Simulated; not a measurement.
# TaNbCN (R3m): further runs

The runs below take TaNbCN through projected density of states, with PBEsol, PBEsol+U.

Program: an electronic-structure code. These are calculated values, not measurements. Logs are shortened: lines on timing, memory, paths and dates and some standing lists are left out, and cuts for length are marked.

## (1) Starting point

The structure is trigonal, space group R3m (No. 160). The conventional cell has a = 3.165 Å, b = 3.165 Å, c = 15.575 Å, α = 90.00°, β = 90.00°, γ = 120.00°. Ta (site symmetry 3m) is surrounded by 3 C at 2.17 Å and 3 N at 2.26 Å. Nb (site symmetry 3m) has 3 C at 2.19 Å and 3 N at 2.35 Å as nearest neighbours. N (site symmetry 3m) has 3 Ta at 2.26 Å and 3 Nb at 2.35 Å as nearest neighbours. C (site symmetry 3m) has 3 Ta at 2.17 Å and 3 Nb at 2.19 Å as nearest neighbours.

The cell comes from a database or a generator and needn't be the stable form of this composition.

## (2) Projected density of states, PBEsol

Contents of input.yaml:

```yaml
crystal:
  lattice:
    - [1.5824522667, 0.9136292421, 5.1917773755]
    - [-1.5824522667, 0.9136292421, 5.1917773755]
    - [0.0, -1.8272584843, 5.1917773755]
  atoms:
    - { symbol: Ta, position: [0.255902, 0.255902, 0.255902] }
    - { symbol: Nb, position: [0.742451, 0.742451, 0.742451] }
    - { symbol: "N", position: [0.503931, 0.503931, 0.503931] }
    - { symbol: C, position: [0.997717, 0.997717, 0.997717] }
hamiltonian:
  xc: pbesol
  pseudopotentials: { kind: paw }
kpoints:
  mp_grid: { grid: [10, 10, 10] }
scf:
  occupations: { method: fermi_dirac, width: 0.05 }
  n_extra_bands: 10
output:
  forces: true
  stress: true
  eigenvalues: true
  dos: { projected: true, de: 0.05, nscf_kmesh: { grid: [15, 15, 15] } }
```

Potentials or basis: built-in PAW.

Started as:

```sh
$ dft run input.yaml --threads 2 --pin off --max-ram 5632MiB --backend cpu --events-out ev --progress --plain --runs-dir out
```

Output:

```text
Warning: RAYON_NUM_THREADS=2 ignored (pool sized by the plan → 2); use --threads N
basis.fft_grid_basis auto: the FFT boxes are laid along the combinations [[1, 0, -1], [0, 1, -1], [0, 0, 1]] of the cell's own vectors, 3.165, 3.165 and 5.504 Å long. The dense box has 24×24×40 points. Along the cell's own vectors, as sized, it would have 40×40×40, 2.78 times as many. Of the 6 symmetry operations that the crystal satisfies within crystal.symmetry.tolerance (time reversal apart; of a slab, those that keep its plane) the dense box along the cell's own vectors carries 6, and the one as laid loses 4 of those. basis.fft_grid_basis: typed keeps the cell's own vectors: state it where this run's energies or levels are differenced outside the engine with another run's, or held beside a run that keeps those vectors.
scf.n_extra_bands = 10 over 18 filled bands (N_el = 35.0): the run solves 28 bands
Engine: dft, x86_64-unknown-linux-gnu
Pseudopotentials: kind: paw
Pseudopotential: Ta, paw, valence charge 13, recommended cutoff 420 eV (normal), Ta.paw
Pseudopotential: Nb, paw, valence charge 13, recommended cutoff 420 eV (normal), Nb.paw
Pseudopotential: N, paw, valence charge 5, recommended cutoff 420 eV (normal), N.paw
Pseudopotential: C, paw, valence charge 4, recommended cutoff 420 eV (normal), C.paw
Functional definition: PBEsol
  exchange = pbesol_x
  correlation = pbesol_c
Crystal: 4 atoms, lattice volume = 45.037 Å³
Basis set: ecut = 420 eV, 869 PW (Γ), FFT grids on a1−a3, a2−a3, a3, exchange–correlation on 48×48×80 points (8 copies of the dense FFT grid, shifted against one another)
Bands: 28, of which v1, the nominal top of the filled ones, is band 18 counted from 1 (17 counted from 0)
Symmetry: 6 space group operations
Space group: R3m (ITA 160), of the structure as read, at distance tolerance 3.6e-5 Å
k-points: 116 of 1000 (time reversal used)
Non-local potential: Ta, projectors of the file, l = 0: 3, l = 1: 2, l = 2: 2, l = 3: 1
Non-local potential: Nb, projectors of the file, l = 0: 3, l = 1: 2, l = 2: 2, l = 3: 1
Non-local potential: N, projectors of the file, l = 0: 2, l = 1: 2, l = 2: 1
Non-local potential: C, projectors of the file, l = 0: 2, l = 1: 2, l = 2: 1
PAW form: soft (Blöchl's): semilocal exchange-correlation on the pseudo side does not see the compensation charge
PAW frozen core: Ta, regenerated for the run's functional, and the local potential with it (the file was generated under x = pbe(κ = 0.804, μ = 0.2195149727645171), c = pbe(β = 0.06672455060314922))
PAW frozen core: Nb, regenerated for the run's functional, and the local potential with it (the file was generated under x = pbe(κ = 0.804, μ = 0.2195149727645171), c = pbe(β = 0.06672455060314922))
PAW frozen core: N, regenerated for the run's functional, and the local potential with it (the file was generated under x = pbe(κ = 0.804, μ = 0.2195149727645171), c = pbe(β = 0.06672455060314922))
PAW frozen core: C, regenerated for the run's functional, and the local potential with it (the file was generated under x = pbe(κ = 0.804, μ = 0.2195149727645171), c = pbe(β = 0.06672455060314922))
PAW one-centre angular grid: Ta, 590 points (default); XC on 64 Gauss nodes
PAW one-centre angular grid: Nb, 590 points (default); XC on 64 Gauss nodes
PAW one-centre angular grid: N, 110 points (default); XC on 64 Gauss nodes
PAW one-centre angular grid: C, 110 points (default); XC on 64 Gauss nodes
Initial density: superposition of atomic densities (neutral atoms: chi_scale 0, normalization atom), corrected by the library's trained network
Initial wavefunctions: pseudopotential atomic-orbital guess
Functional: x = pbesol(κ = 0.804, μ = 0.12345679012345678), c = pbesol(β = 0.046)
SCF iter   1: F=—  HF=-14930.796067 eV  |F-HF|=—  |Δ(HF+E_count)|=         —  Δρ=1.30e-2  dr2=1.20e-1  ethr=1.77e-3  ⟨swp⟩=5.8  Hψ=14516  notcnv=0  defer=34
preconditioner: auto → Kerker (q_TF=auto, 2.616 Å⁻¹)  [metal: Δε(μ)=0.040 eV  Ē_g=10.965 eV  σ=0.050 eV  W_gap=0.20  n_scr=16 (ndim 8)  ℏωp=24.1 eV  f_vac=0.000  D(μ)=1.40/eV (n_scr^D=8)]
SCF iter   2: F=—  HF=-14930.779734 eV  |F-HF|=—  |Δ(HF+E_count)|=   1.63e-2  Δρ=6.92e-3  dr2=4.46e-2  ethr=3.42e-4  ⟨swp⟩=1.4  Hψ=4237  notcnv=0  defer=223
SCF iter   3: F=—  HF=-14930.770642 eV  |F-HF|=—  |Δ(HF+E_count)|=   9.09e-3  Δρ=1.24e-3  dr2=2.57e-3  ethr=1.27e-4  ⟨swp⟩=2.2  Hψ=4572  notcnv=0  defer=270
SCF iter   4: F=—  HF=-14930.769915 eV  |F-HF|=—  |Δ(HF+E_count)|=   7.28e-4  Δρ=2.97e-4  dr2=8.86e-5  ethr=7.35e-6  ⟨swp⟩=2.1  Hψ=3634  notcnv=0  defer=270
SCF iter   5: F=—  HF=-14930.769896 eV  |F-HF|=—  |Δ(HF+E_count)|=   1.83e-5  Δρ=6.24e-5  dr2=2.40e-6  ethr=2.53e-7  ⟨swp⟩=2.0  Hψ=3729  notcnv=0  defer=270
SCF iter   6: F=-14930.769896 eV  HF=-14930.769896 eV  |F-HF|=4.67e-8  |Δ(HF+E_count)|=   4.42e-7  Δρ=1.14e-5  dr2=7.94e-8  ethr=2.86e-10  ⟨swp⟩=7.7  Hψ=15942  notcnv=0
SCF 1 converged in 6 iterations: F = -14930.769896 eV  dr2 = 7.94e-8
NSCF: frozen V_eff on 344 k-points
SCF converged after 6 iterations
Free energy (F): -14930.769896 eV
Harris-Foulkes:  -14930.769896 eV  (|F-HF|=4.67e-8)
Internal energy: -14930.758608 eV  (E = F + TS)
E sigma→0 (E₀):  -14930.764252 eV
Entropy (-TS):   -0.011288 eV (-2.822 meV/atom)
Fermi energy:    19.190026 eV
--- Per-component energies (eV) ---
  E_band       = -105.964190
  E_kinetic    = 980.165183
  E_local      = -1348.108497  (includes V_loc(G=0)·N_el)
  E_nonlocal   = 208.821449
  E_hartree    = 427.885609
  E_xc         = -500.479246
  E_vxc        = -554.054353  (∫ρ·V_xc dr)
  E_paw        = -11507.016835  (= ΣΔE_a)
  E_vpaw       = -248.560015  (= ΣTr[D̂ρ^β])
  E_aug_tail   = 0.000203  (compensation charges beyond the density's cutoff)
  E_ewald      = -3192.478031
  E_core_change = 0.451555  (= ΣΔE_core)
  E_smearing   = -0.011288  (= −TS)
  E_closure    = -0.000000  (closes the sum)
  Σ components = -14930.769896   (vs F -14930.769896, Δ=0.00e0)
--- Forces (eV/Å), atoms counted from 1 ---
  atom   1  Ta     0.00000000     0.00000000    -0.06652424
  atom   2  Nb    -0.00000000    -0.00000000     0.05156997
  atom   3  N      0.00000000     0.00000000    -0.18299875
  atom   4  C     -0.00000000    -0.00000000     0.19827051
  max |Σ_I F_I| component: 3.17e-4 eV/Å
--- Stress (GPa, compression-positive) ---
      -11.055814       0.000000      -0.000000
        0.000000     -11.055814       0.000000
       -0.000000       0.000000     -11.146705
  P = ⅓ Tr σ = -11.0861 GPa (-110.861 kbar)
--- Band table (eV; the first three rows and the last of 116) ---
  k-point 0: bands = ["-49.7457", "-36.6245", "-16.4397", "-16.0748", "-16.0748", "-12.8409", "-12.4541", "-12.4541", "2.7909", "7.3494", "10.6973", "13.2483", "13.2483", "17.0357", "17.2359", "17.2359", "17.6445", "17.6445", "17.8970", "19.5611", "19.5611", "21.4231", "21.4231", "22.2669", "23.0702", "24.7263", "27.6388", "27.6388"]
  k-point 1: bands = ["-49.7429", "-36.6178", "-16.4272", "-16.1280", "-16.0867", "-12.8340", "-12.5170", "-12.4679", "2.9402", "7.2490", "10.9685", "13.3714", "13.3979", "15.8494", "16.4387", "16.5197", "17.6037", "18.3617", "18.4777", "19.8993", "20.6127", "20.9613", "21.3925", "22.3208", "23.8849", "25.3968", "27.1950", "27.4882"]
  k-point 2: bands = ["-49.7355", "-36.6004", "-16.3949", "-16.2645", "-16.1176", "-12.8159", "-12.6784", "-12.5039", "3.3000", "7.1179", "11.5997", "13.6713", "13.6824", "14.1489", "15.5038", "15.7562", "17.3803", "19.2752", "19.3402", "20.4439", "20.5123", "21.4879", "21.6261", "22.7156", "25.3350", "25.9521", "27.1068", "27.6676"]
  k-point 115: bands = ["-49.7456", "-36.6248", "-16.4094", "-16.0746", "-16.0746", "-12.8960", "-12.4548", "-12.4548", "3.2337", "6.3413", "12.8920", "14.0203", "14.2227", "14.2227", "14.8242", "14.8242", "18.5860", "18.5860", "19.0100", "19.8559", "19.9826", "19.9826", "22.5016", "22.5016", "25.3218", "25.3218", "25.6670", "26.4284"]
```

It took 9.8 s on 2 threads of Intel Xeon 6975P-C (Granite Rapids), shared host; peak memory 0.54 GiB.

What came out:

| Property | Result |
| --- | --- |
| Free energy | -14930.7699 eV |
| Pressure | -11.1 GPa |
| Largest force | 0.198 eV/Å |
| Band gap on the k mesh | none (metal or under the smearing width) |
| Density of states at the Fermi level | 1.19 states/eV per cell |

Forces in eV/Å, atoms in the order of the input:
```
Ta   0.000  0.000 -0.067
Nb   0.000  0.000  0.052
N    0.000  0.000 -0.183
C    0.000  0.000  0.198
```

States per cell in windows of 1 eV (zero at the Fermi level; states under -8 eV left out):
```tsv
from (eV)	total	Nb 4d	Ta 5d	N 2p	C 2p	C 2s	Nb 5s
-8.0	1.37	0.23	0.26	0.41	0.26	0.02	0.05
-7.0	1.72	0.25	0.29	0.65	0.31	0.02	0.07
-6.0	4.13	0.74	0.92	1.40	0.88	0.03	0.02
-5.0	3.47	0.89	0.65	0.69	1.10	0.01	0.01
-4.0	1.06	0.21	0.16	0.36	0.30	0.00	0.00
-3.0	0.66	0.16	0.13	0.20	0.14	0.00	0.00
-2.0	1.14	0.46	0.34	0.19	0.11	0.01	0.00
-1.0	1.25	0.58	0.37	0.17	0.09	0.01	0.01
0.0	1.62	0.76	0.50	0.14	0.12	0.00	0.01
1.0	2.90	1.38	1.03	0.18	0.16	0.01	0.02
2.0	4.00	1.57	1.58	0.35	0.26	0.02	0.04
3.0	2.83	0.89	1.27	0.23	0.23	0.01	0.03
4.0	1.42	0.51	0.20	0.07	0.25	0.07	0.05
5.0	1.06	0.21	0.22	0.03	0.20	0.14	0.08
6.0	1.87	0.24	0.54	0.14	0.36	0.17	0.09
7.0	2.05	0.19	0.56	0.23	0.29	0.21	0.11
```

Caveat: the pressure holds a Pulay correction of +0.4 GPa for the finite cutoff; the PAW data sets come from PBE, with cores solved anew for the run's functional, which leaves a small shift of forces and pressure; the density of states is complete only up to the lowest level of the last band computed.

## (3) Projected density of states, PBEsol+U

input.yaml: that of step 2 with these lines changed.

```diff
@@ -13,2 +13,6 @@
   pseudopotentials: { kind: paw }
+  hubbard:
+    sites:
+      - { species: Nb, l: d, u_eff: 1.0 }
+      - { species: Ta, l: d, u_eff: 1.0 }
 kpoints:
```

Potentials or basis: built-in PAW.

Started as:

```sh
$ dft run input.yaml --threads 2 --pin off --max-ram 5632MiB --backend cpu --events-out ev --progress --plain --runs-dir out
```

Run time: 13 s. Hardware: 2 threads of Intel Xeon 6975P-C (Granite Rapids), shared host; peak memory 0.7 GiB.

The run converged. Its results:

* Free energy: -14928.4142 eV
* Pressure: -10.5 GPa
* Largest force: 0.176 eV/Å
* Band gap on the k mesh: none (metal or under the smearing width)
* Density of states at the Fermi level: 1.19 states/eV per cell

Forces on the atoms (eV/Å):
```
Ta   0.000  0.000 -0.051
Nb   0.000  0.000  0.080
N    0.000  0.000 -0.176
C    0.000  0.000  0.148
```

Stress tensor (GPa, compression positive):
```
-10.43   0.00   0.00
  0.00 -10.43   0.00
  0.00   0.00 -10.53
```

Levels at points of the mesh, in eV from the Fermi level:
```csv
k point,band 15,band 16,band 17,band 18,band 19,band 20
"(0.00, 0.00, 0.00)",-1.98,-1.98,-1.54,-1.54,-1.28,0.43
"(0.00, 0.00, -0.50)",-4.83,-4.48,-2.08,0.16,2.20,2.76
"(0.00, -0.50, -0.50)",-4.47,-2.88,-2.78,1.96,2.12,2.16
"(-0.50, -0.50, -0.50)",-4.36,-4.36,-0.60,-0.60,-0.18,0.65
```

States per cell in windows of 1 eV (zero at the Fermi level; states under -8 eV left out):
```
from (eV)  total  Nb 4d  Ta 5d  N 2p  C 2p  C 2s  Nb 5s
     -8.0   1.43   0.24   0.26  0.43  0.28  0.02   0.05
     -7.0   1.71   0.24   0.29  0.66  0.30  0.02   0.07
     -6.0   4.22   0.76   0.92  1.41  0.92  0.03   0.02
     -5.0   3.35   0.86   0.63  0.67  1.07  0.01   0.01
     -4.0   1.04   0.20   0.16  0.36  0.29  0.00   0.00
     -3.0   0.66   0.17   0.14  0.20  0.14  0.00   0.00
     -2.0   1.14   0.46   0.34  0.19  0.11  0.01   0.00
     -1.0   1.25   0.59   0.36  0.17  0.09  0.01   0.01
      0.0   1.62   0.76   0.50  0.14  0.12  0.00   0.01
      1.0   2.92   1.39   1.03  0.18  0.16  0.01   0.02
      2.0   4.00   1.56   1.60  0.34  0.25  0.02   0.04
      3.0   2.81   0.88   1.26  0.22  0.22  0.01   0.03
      4.0   1.43   0.52   0.20  0.08  0.24  0.07   0.05
      5.0   1.11   0.22   0.24  0.03  0.21  0.14   0.09
      6.0   1.85   0.24   0.53  0.14  0.34  0.17   0.08
      7.0   2.06   0.20   0.55  0.23  0.29  0.21   0.12
```

Eigenvalues of the final occupation matrices:
| site | spin | trace | eigenvalues |
| --- | --- | --- | --- |
| site 1 | 1 | 1.84 | 0.36 0.36 0.36 0.38 0.38 |
| site 2 | 1 | 1.99 | 0.35 0.35 0.41 0.44 0.44 |

Caveat: the pressure holds a Pulay correction of +0.4 GPa for the finite cutoff; U without spin polarisation on a metal has little footing; the PAW data sets come from PBE, with cores solved anew for the run's functional, which leaves a small shift of forces and pressure; the density of states is complete only up to the lowest level of the last band computed.

[end of part 1 of 2]
